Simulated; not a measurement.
# Molecular dynamics of ZrCu$_{2}$P$_{2}$

Input file:

```yaml
accuracy: low
crystal:
  lattice:
    - [-3.873097, -6.708401, 0.0]
    - [5.809646, -3.3542, 0.0]
    - [0.0, 0.0, 6.275644]
  atoms:
    - { symbol: Zr, position: [0.75, 0.5, 0.0] }
    - { symbol: Cu, position: [0.5, 0.6666667, 0.3611119] }
    - { symbol: Cu, position: [0.5, 0.3333333, 0.6388881] }
    - { symbol: P, position: [0.5, 0.6666667, 0.7478264] }
    - { symbol: P, position: [0.5, 0.3333333, 0.2521736] }
    - { symbol: Zr, position: [0.5, 0.0, 0.0] }
    - { symbol: Cu, position: [0.25, 0.1666667, 0.3611119] }
    - { symbol: Cu, position: [0.25, 0.8333333, 0.6388881] }
    - { symbol: P, position: [0.25, 0.1666667, 0.7478264] }
    - { symbol: P, position: [0.25, 0.8333333, 0.2521736] }
    - { symbol: Zr, position: [0.25, 0.5, 0.0] }
    - { symbol: Cu, position: [0.0, 0.6666667, 0.3611119] }
    - { symbol: Cu, position: [0.0, 0.3333333, 0.6388881] }
    - { symbol: P, position: [0.0, 0.6666667, 0.7478264] }
    - { symbol: P, position: [0.0, 0.3333333, 0.2521736] }
    - { symbol: Zr, position: [0.0, 0.0, 0.0] }
    - { symbol: Cu, position: [0.75, 0.1666667, 0.3611119] }
    - { symbol: Cu, position: [0.75, 0.8333333, 0.6388881] }
    - { symbol: P, position: [0.75, 0.1666667, 0.7478264] }
    - { symbol: P, position: [0.75, 0.8333333, 0.2521736] }
basis:
  ecutwfc: 420.0
kpoints:
  mp_grid: { grid: [1, 1, 2] }
hamiltonian:
  xc: pbe
scf:
  occupations: { method: fermi_dirac, width: 0.05 }
  lower_state_search: "off"
md:
  timestep: 2
  n_steps: 120
  ensemble: nvt_langevin
  temperature: 1500.0
  initial_velocities: maxwell_boltzmann
  seed: 698830
  friction: 0.01
```

Launched with:

```bash
$ dft run input.yaml --threads 1 --pin off --max-ram 3072MiB --backend cpu --events-out ev --progress --plain --runs-dir out
```

It starts from an unrelaxed structure (largest force component 0.19 eV/Å).

Output, in part (one step line in 5):

```
md step     0: t =     0.00 fs  T =  1425.0 K  F+E_penalty+E_count = -75792.97479095 eV  E_kin = 3.683910 eV  (10 SCF iters)
md step     5: t =    10.00 fs  T =  1624.1 K  F+E_penalty+E_count = -75792.62083121 eV  E_kin = 4.198670 eV  (8 SCF iters)
md step    10: t =    20.00 fs  T =  1586.4 K  F+E_penalty+E_count = -75791.72697947 eV  E_kin = 4.101198 eV  (8 SCF iters)
md step    15: t =    30.00 fs  T =  1274.2 K  F+E_penalty+E_count = -75790.84186516 eV  E_kin = 3.294086 eV  (7 SCF iters)
md step    20: t =    40.00 fs  T =  1258.0 K  F+E_penalty+E_count = -75790.27592030 eV  E_kin = 3.252178 eV  (10 SCF iters)
md step    25: t =    50.00 fs  T =  1034.3 K  F+E_penalty+E_count = -75789.81394395 eV  E_kin = 2.673826 eV  (8 SCF iters)
md step    30: t =    60.00 fs  T =   895.0 K  F+E_penalty+E_count = -75789.42511064 eV  E_kin = 2.313671 eV  (8 SCF iters)
md step    35: t =    70.00 fs  T =  1241.2 K  F+E_penalty+E_count = -75789.84514681 eV  E_kin = 3.208868 eV  (7 SCF iters)
md step    40: t =    80.00 fs  T =  1600.4 K  F+E_penalty+E_count = -75790.02382671 eV  E_kin = 4.137273 eV  (10 SCF iters)
md step    45: t =    90.00 fs  T =  1530.0 K  F+E_penalty+E_count = -75789.86224987 eV  E_kin = 3.955382 eV  (9 SCF iters)
md step    50: t =   100.00 fs  T =  1437.9 K  F+E_penalty+E_count = -75789.59664606 eV  E_kin = 3.717347 eV  (11 SCF iters)
md step    55: t =   110.00 fs  T =  1417.4 K  F+E_penalty+E_count = -75789.37976685 eV  E_kin = 3.664340 eV  (7 SCF iters)
md step    60: t =   120.00 fs  T =  1525.7 K  F+E_penalty+E_count = -75789.67362868 eV  E_kin = 3.944287 eV  (9 SCF iters)
md step    65: t =   130.00 fs  T =  1557.9 K  F+E_penalty+E_count = -75790.30287272 eV  E_kin = 4.027555 eV  (7 SCF iters)
md step    70: t =   140.00 fs  T =  1758.8 K  F+E_penalty+E_count = -75790.12514181 eV  E_kin = 4.546875 eV  (10 SCF iters)
md step    75: t =   150.00 fs  T =  1578.2 K  F+E_penalty+E_count = -75789.71167409 eV  E_kin = 4.080055 eV  (9 SCF iters)
md step    80: t =   160.00 fs  T =  1542.3 K  F+E_penalty+E_count = -75789.61648076 eV  E_kin = 3.987159 eV  (9 SCF iters)
md step    85: t =   170.00 fs  T =  1563.6 K  F+E_penalty+E_count = -75789.79810453 eV  E_kin = 4.042316 eV  (7 SCF iters)
md step    90: t =   180.00 fs  T =  1477.8 K  F+E_penalty+E_count = -75789.86687061 eV  E_kin = 3.820411 eV  (11 SCF iters)
md step    95: t =   190.00 fs  T =  1435.7 K  F+E_penalty+E_count = -75789.77592998 eV  E_kin = 3.711586 eV  (7 SCF iters)
md step   100: t =   200.00 fs  T =  1339.3 K  F+E_penalty+E_count = -75789.67960048 eV  E_kin = 3.462249 eV  (11 SCF iters)
md step   105: t =   210.00 fs  T =  1497.3 K  F+E_penalty+E_count = -75790.28574611 eV  E_kin = 3.870897 eV  (8 SCF iters)
md step   110: t =   220.00 fs  T =  1230.8 K  F+E_penalty+E_count = -75790.30610077 eV  E_kin = 3.181785 eV  (9 SCF iters)
md step   115: t =   230.00 fs  T =  1246.7 K  F+E_penalty+E_count = -75790.14257900 eV  E_kin = 3.222869 eV  (9 SCF iters)
md step   120: t =   240.00 fs  T =  1464.0 K  F+E_penalty+E_count = -75790.17077362 eV  E_kin = 3.784860 eV  (11 SCF iters)
```

All steps were run. A run of 0.24 ps of so small a system gives no equilibrium averages. Limits of this set-up: coarse k mesh, low accuracy level.

Mean squared displacements from the first frame to the last, about the centre of mass: Zr 0.15 Å², Cu 0.07 Å², P 0.09 Å².

Last frame:

```xyz
20
Lattice="-3.8731 -6.7084 0.0000 5.8096 -3.3542 0.0000 0.0000 0.0000 6.2756" Properties=species:S:1:pos:R:3
Zr -0.447 -6.949 0.228
Cu 1.940 -5.493 2.540
Cu -0.200 -4.425 4.259
P 1.570 -5.540 4.853
P -0.093 -4.692 1.690
Zr -2.311 -2.932 0.087
Cu -0.126 -2.428 2.357
Cu 3.737 -4.389 4.162
P -0.085 -2.119 4.960
P 3.923 -4.444 1.721
Zr 1.610 -3.151 0.320
Cu 3.515 -2.376 2.482
Cu 1.726 -0.924 4.430
P 3.658 -1.916 4.883
P 1.439 -1.210 1.752
Zr -0.532 0.324 -0.274
Cu -2.315 -5.523 2.146
Cu 1.561 -7.662 3.916
P -2.199 -5.457 5.192
P 1.771 -7.691 1.441
```

The run took 12 min on 1 thread of Arm Neoverse V2, with other jobs on the host, peak memory 0.7 GiB.
